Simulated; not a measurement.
# TiNCl: magnetic states

The task, for TiNCl: make a base run at the listed cell, then find which magnetic order is lowest.

Method: DFT PBE, scalar-relativistic, plane waves, PAW for the base; runs at other levels say so in their headings and inputs.

**1. The starting structure**

Symmetry: Pmmn, No. 59, orthorhombic system. Conventional cell: a = 3.258 Å, b = 3.937 Å, c = 7.803 Å, α = 90.00°, β = 90.00°, γ = 90.00°. Ti (site symmetry mm2) has 4 N at 2.01 Å and 2 Cl at 2.42 Å in its first shell of neighbours. Around N (site symmetry mm2) lie 4 Ti at 2.01 Å. Cl (site symmetry mm2) is surrounded by 2 Ti at 2.42 Å.

Coordinates:

```cif
data_structure
_symmetry_space_group_name_H-M 'P 1'
_symmetry_Int_Tables_number 1
_cell_length_a 3.2580
_cell_length_b 3.9370
_cell_length_c 7.8030
_cell_angle_alpha 90.000
_cell_angle_beta 90.000
_cell_angle_gamma 90.000
_cell_volume 100.09
loop_
_atom_site_label
_atom_site_type_symbol
_atom_site_fract_x
_atom_site_fract_y
_atom_site_fract_z
_atom_site_occupancy
Ti1 Ti 0.00000 0.50000 0.10000 1
Ti2 Ti 0.50000 0.00000 0.90000 1
N1 N 0.50000 0.50000 0.95000 1
N2 N 0.00000 0.00000 0.05000 1
Cl1 Cl 0.50000 0.50000 0.33000 1
Cl2 Cl 0.00000 0.00000 0.67000 1
```

The structure comes from the Crystallography Open Database; it is used as listed.

**2. Quick check of gap, pressure and forces**

input.yaml

```yaml
crystal:
  lattice:
    - [3.258, 0.0, 0.0]
    - [0.0, 3.937, 0.0]
    - [0.0, 0.0, 7.803]
  atoms:
    - { symbol: Ti, position: [0.0, 0.5, 0.1], spin: 1.0 }
    - { symbol: Ti, position: [0.5, 0.0, 0.9], spin: 1.0 }
    - { symbol: "N", position: [0.5, 0.5, 0.95] }
    - { symbol: "N", position: [0.0, 0.0, 0.05] }
    - { symbol: Cl, position: [0.5, 0.5, 0.33] }
    - { symbol: Cl, position: [0.0, 0.0, 0.67] }
basis:
  ecutwfc: 420
kpoints:
  mp_grid: { grid: [6, 4, 4] }
hamiltonian:
  xc: pbe
scf:
  occupations: { method: gaussian, width: 0.1 }
output:
  forces: true
  stress: true
  eigenvalues: true
  populations: true
magnetization:
  spin_polarized: true
```

Started as:

```sh
> dft run input.yaml --threads 1 --pin off --max-ram 2560MiB --backend cpu --events-out ev --progress --plain --runs-dir out
```

Standard output, shortened:

```text
[...]
WARN: the starting moments were not kept: the SCF closed with an absolute magnetisation of 2.2e-6 μB, where they sum to 2 μB in size (2 sites). That is at most 0.1 of that sum. Measured as dr2_m measures the in/out step, that magnetisation stands 5.3e-13 eV from none, at or under the [...]
SCF converged after 12 iterations
Magnetization: -0.0000 μB (24.0000 up, 24.0000 down)
Absolute magnetization: 0.0000 μB (∫|ρ↑−ρ↓|, with the PAW one-centre terms)
Spin contamination: 0.0000 ħ² per cell (⟨S²⟩ above its minimum at these occupations)
Per-site moments (μB) at R_I (Å): [(-3.22880297547603e-7, 0.8274295746582548), (-3.2288029752235263e-7, 0.8274295746582548), (3.023442332307233e-7, 0.8274295746582548), (3.0234423332573943e-7, 0.8274295746582548), (1.936615395852837e-7, 0.9997959503188092), (1.9366153956286986e-7, [...]
Free energy (F): -7935.597149 eV
[...]
E sigma→0 (E₀):  -7935.597149 eV
Entropy (-TS):   -0.000000 eV (-0.000 meV/atom)
Fermi energy:    6.960173 eV
[...]
--- Forces (eV/Å), atoms counted from 1 ---
  atom   1  Ti     0.00000000     0.00000000    -0.55695690
  atom   2  Ti    -0.00000000     0.00000000     0.55695690
  atom   3  N     -0.00000000     0.00000000    -0.01547261
  atom   4  N      0.00000000     0.00000000     0.01547261
  atom   5  Cl     0.00000000     0.00000000     0.39292035
  atom   6  Cl    -0.00000000     0.00000000    -0.39292035
[...]
--- Stress (GPa, compression-positive) ---
        2.319095       0.000000      -0.000000
        0.000000       1.425295      -0.000000
       -0.000000      -0.000000       3.632195
  P = ⅓ Tr σ = 2.4589 GPa (24.589 kbar)
--- Band table (eV; the first three rows and the last of 72) ---
[...]
--- Löwdin populations: 6 sites ---
  site symbol       q [e]    m [muB]
     0     Ti     10.9266    -0.0000
     1     Ti     10.9266    -0.0000
     2      N      5.7132     0.0000
     3      N      5.7132     0.0000
     4     Cl      7.2730     0.0000
     5     Cl      7.2730     0.0000
  spilling = 0.003636 (of n_electrons = 48.000000)
```

Wall time 11 s (1 thread of INTEL XEON PLATINUM 8581C at 2.30GHz (Emerald Rapids), shared host); peak memory 0.54 GiB.

Per atom:

| atom | Löwdin electrons |
| --- | --- |
| Ti1 | 10.93 |
| Ti2 | 10.93 |
| N3 | 5.71 |
| N4 | 5.71 |
| Cl5 | 7.27 |
| Cl6 | 7.27 |

The Löwdin counts miss 0.17 of the 48 electrons, which the atomic orbitals do not span, so they are no charges.

The probe gives pressure 2.5 GPa, largest force 0.56 eV/Å, gap on this mesh 0.62 eV. By this gap the next run takes a mesh of 8×8×4 and a smearing of 0.02 eV.

**3. Base run on a denser mesh**

input.yaml

```yaml
crystal:
  lattice:
    - [3.258, 0.0, 0.0]
    - [0.0, 3.937, 0.0]
    - [0.0, 0.0, 7.803]
  atoms:
    - { symbol: Ti, position: [0.0, 0.5, 0.1] }
    - { symbol: Ti, position: [0.5, 0.0, 0.9] }
    - { symbol: "N", position: [0.5, 0.5, 0.95] }
    - { symbol: "N", position: [0.0, 0.0, 0.05] }
    - { symbol: Cl, position: [0.5, 0.5, 0.33] }
    - { symbol: Cl, position: [0.0, 0.0, 0.67] }
basis:
  ecutwfc: 420
kpoints:
  mp_grid: { grid: [8, 8, 4] }
hamiltonian:
  xc: pbe
scf:
  occupations: { method: gaussian, width: 0.02 }
output:
  forces: true
  stress: true
  eigenvalues: true
  populations: true
```

Started as:

```sh
> dft run input.yaml --threads 1 --pin off --max-ram 2560MiB --backend cpu --events-out ev --progress --plain --runs-dir out
```

Standard output, shortened:

```text
Warning: RAYON_NUM_THREADS=1 ignored (pool sized by the plan → 1); use --threads N
[...]
Pseudopotentials: kind: paw
Pseudopotential: Ti, paw, valence charge 12, recommended cutoff 420 eV (normal), Ti.paw
Pseudopotential: N, paw, valence charge 5, recommended cutoff 420 eV (normal), N.paw
Pseudopotential: Cl, paw, valence charge 7, recommended cutoff 420 eV (normal), Cl.paw
Functional definition: PBE
[...]
Crystal: 6 atoms, lattice volume = 100.087 Å³
Basis set: ecut = 420 eV, 1977 PW (Γ), exchange–correlation on 48×54×108 points (8 copies of the dense FFT grid, shifted against one another)
Bands: 30, of which v1, the nominal top of the filled ones, is band 24 counted from 1 (23 counted from 0)
Symmetry: 8 space group operations
Space group: Pmmn (ITA 59), of the structure as read, at distance tolerance 4.6e-5 Å
k-points: 75 of 256
[...]
SCF converged after 7 iterations
Free energy (F): -7935.590823 eV
[...]
E sigma→0 (E₀):  -7935.590823 eV
Fermi energy:    6.966878 eV
[...]
--- Forces (eV/Å), atoms counted from 1 ---
  atom   1  Ti     0.00000000     0.00000000    -0.52185971
  atom   2  Ti    -0.00000000     0.00000000     0.52185971
  atom   3  N     -0.00000000     0.00000000     0.04901430
  atom   4  N      0.00000000     0.00000000    -0.04901430
  atom   5  Cl     0.00000000     0.00000000     0.38690042
  atom   6  Cl    -0.00000000     0.00000000    -0.38690042
[...]
--- Stress (GPa, compression-positive) ---
        2.225474       0.000000      -0.000000
        0.000000       1.518536      -0.000000
       -0.000000      -0.000000       3.595416
  P = ⅓ Tr σ = 2.4465 GPa (24.465 kbar)
--- Band table (eV; the first three rows and the last of 75) ---
[...]
--- Löwdin populations: 6 sites ---
  site symbol       q [e]
     0     Ti     10.9270
     1     Ti     10.9270
     2      N      5.7133
     3      N      5.7133
     4     Cl      7.2726
     5     Cl      7.2726
  spilling = 0.003631 (of n_electrons = 48.000000)
```

Run time: 6.6 s. Hardware: 1 thread of INTEL XEON PLATINUM 8581C at 2.30GHz (Emerald Rapids), shared host; peak memory 0.5 GiB.

Per atom:

| atom | Löwdin electrons |
| --- | --- |
| Ti1 | 10.93 |
| Ti2 | 10.93 |
| N3 | 5.71 |
| N4 | 5.71 |
| Cl5 | 7.27 |
| Cl6 | 7.27 |

The Löwdin counts miss 0.17 of the 48 electrons, which the atomic orbitals do not span, so they are no charges.

This run gives -1322.5985 eV/atom at zero smearing, pressure 2.45 GPa, largest force 0.522 eV/Å and a gap of 0.61 eV on the mesh.

**4. Start: large parallel starting moments**

input.yaml: that of step 3 with these lines changed.

```diff
@@ -6,4 +6,4 @@
   atoms:
-    - { symbol: Ti, position: [0.0, 0.5, 0.1] }
-    - { symbol: Ti, position: [0.5, 0.0, 0.9] }
+    - { symbol: Ti, position: [0.0, 0.5, 0.1], spin: 2.5 }
+    - { symbol: Ti, position: [0.5, 0.0, 0.9], spin: 2.5 }
     - { symbol: "N", position: [0.5, 0.5, 0.95] }
@@ -25 +25,3 @@
   populations: true
+magnetization:
+  spin_polarized: true
```

Started as:

```sh
> dft run input.yaml --threads 1 --pin off --max-ram 2560MiB --backend cpu --events-out ev --progress --plain --runs-dir out
```

Standard output, shortened:

```text
Warning: where an SCF of this run starts from atoms to list the orders of its open shells, Ti (sites 0, 1, from 0) starts with 2.00 μB on its 3d shell, in the place of the 2.50 μB that the deck gives it: its open shells can hold no more by Hund's first rule. To start from spheres of the [...]
Warning: RAYON_NUM_THREADS=1 ignored (pool sized by the plan → 1); use --threads N
[...]
[... 5 set-up lines as earlier in the session ...]
[...]
Crystal: 6 atoms, lattice volume = 100.087 Å³
Basis set: ecut = 420 eV, 1977 PW (Γ), exchange–correlation on 48×54×108 points (8 copies of the dense FFT grid, shifted against one another)
Bands: 33, of which v1, the nominal top of the filled ones, is band 24 counted from 1 (23 counted from 0)
[... 2 set-up lines as earlier in the session ...]
[...]
WARN: the starting moments were not kept: the SCF closed with an absolute magnetisation of 3.9e-7 μB, where they sum to 5 μB in size (2 sites). That is at most 0.1 of that sum. Measured as dr2_m measures the in/out step, that magnetisation stands 1.2e-14 eV from none, at or under the [...]
Per-site moments (μB) at R_I (Å): [(-4.212958395789382e-8, 0.8274295746582548), (-4.2129583862109284e-8, 0.8274295746582548), (3.914646979259148e-8, 0.8274295746582548), (3.914646984445489e-8, 0.8274295746582548), (-3.5325465827126237e-8, 0.9997959503188092), (-3.532546584962835e-8, [...]
Free energy (F): -7935.590823 eV
[...]
E sigma→0 (E₀):  -7935.590823 eV
Fermi energy:    6.966883 eV
[...]
--- Forces (eV/Å), atoms counted from 1 ---
  atom   1  Ti     0.00000000     0.00000000    -0.52187770
  atom   2  Ti    -0.00000000     0.00000000     0.52187770
  atom   3  N     -0.00000000     0.00000000     0.04905967
  atom   4  N      0.00000000     0.00000000    -0.04905967
  atom   5  Cl     0.00000000     0.00000000     0.38690102
  atom   6  Cl    -0.00000000     0.00000000    -0.38690102
[...]
--- Stress (GPa, compression-positive) ---
        2.225539       0.000000      -0.000000
        0.000000       1.518568      -0.000000
       -0.000000      -0.000000       3.595559
  P = ⅓ Tr σ = 2.4466 GPa (24.466 kbar)
--- Band table (eV; the first three rows and the last of 150) ---
[...]
--- Löwdin populations: 6 sites ---
  site symbol       q [e]    m [muB]
     0     Ti     10.9269    -0.0000
     1     Ti     10.9269    -0.0000
     2      N      5.7133     0.0000
     3      N      5.7133     0.0000
     4     Cl      7.2726    -0.0000
     5     Cl      7.2726    -0.0000
  spilling = 0.003631 (of n_electrons = 48.000000)
```

Wall time 22 s (1 thread of INTEL XEON PLATINUM 8581C at 2.30GHz (Emerald Rapids), shared host); peak memory 0.67 GiB.

Read-out: -1322.5985 eV/atom at zero smearing, pressure 2.45 GPa, largest force 0.522 eV/Å and a gap of 0.61 eV on the mesh. The moments have vanished. The log warns that the starting moments were lost.

(Continued in part 2 of 2.)
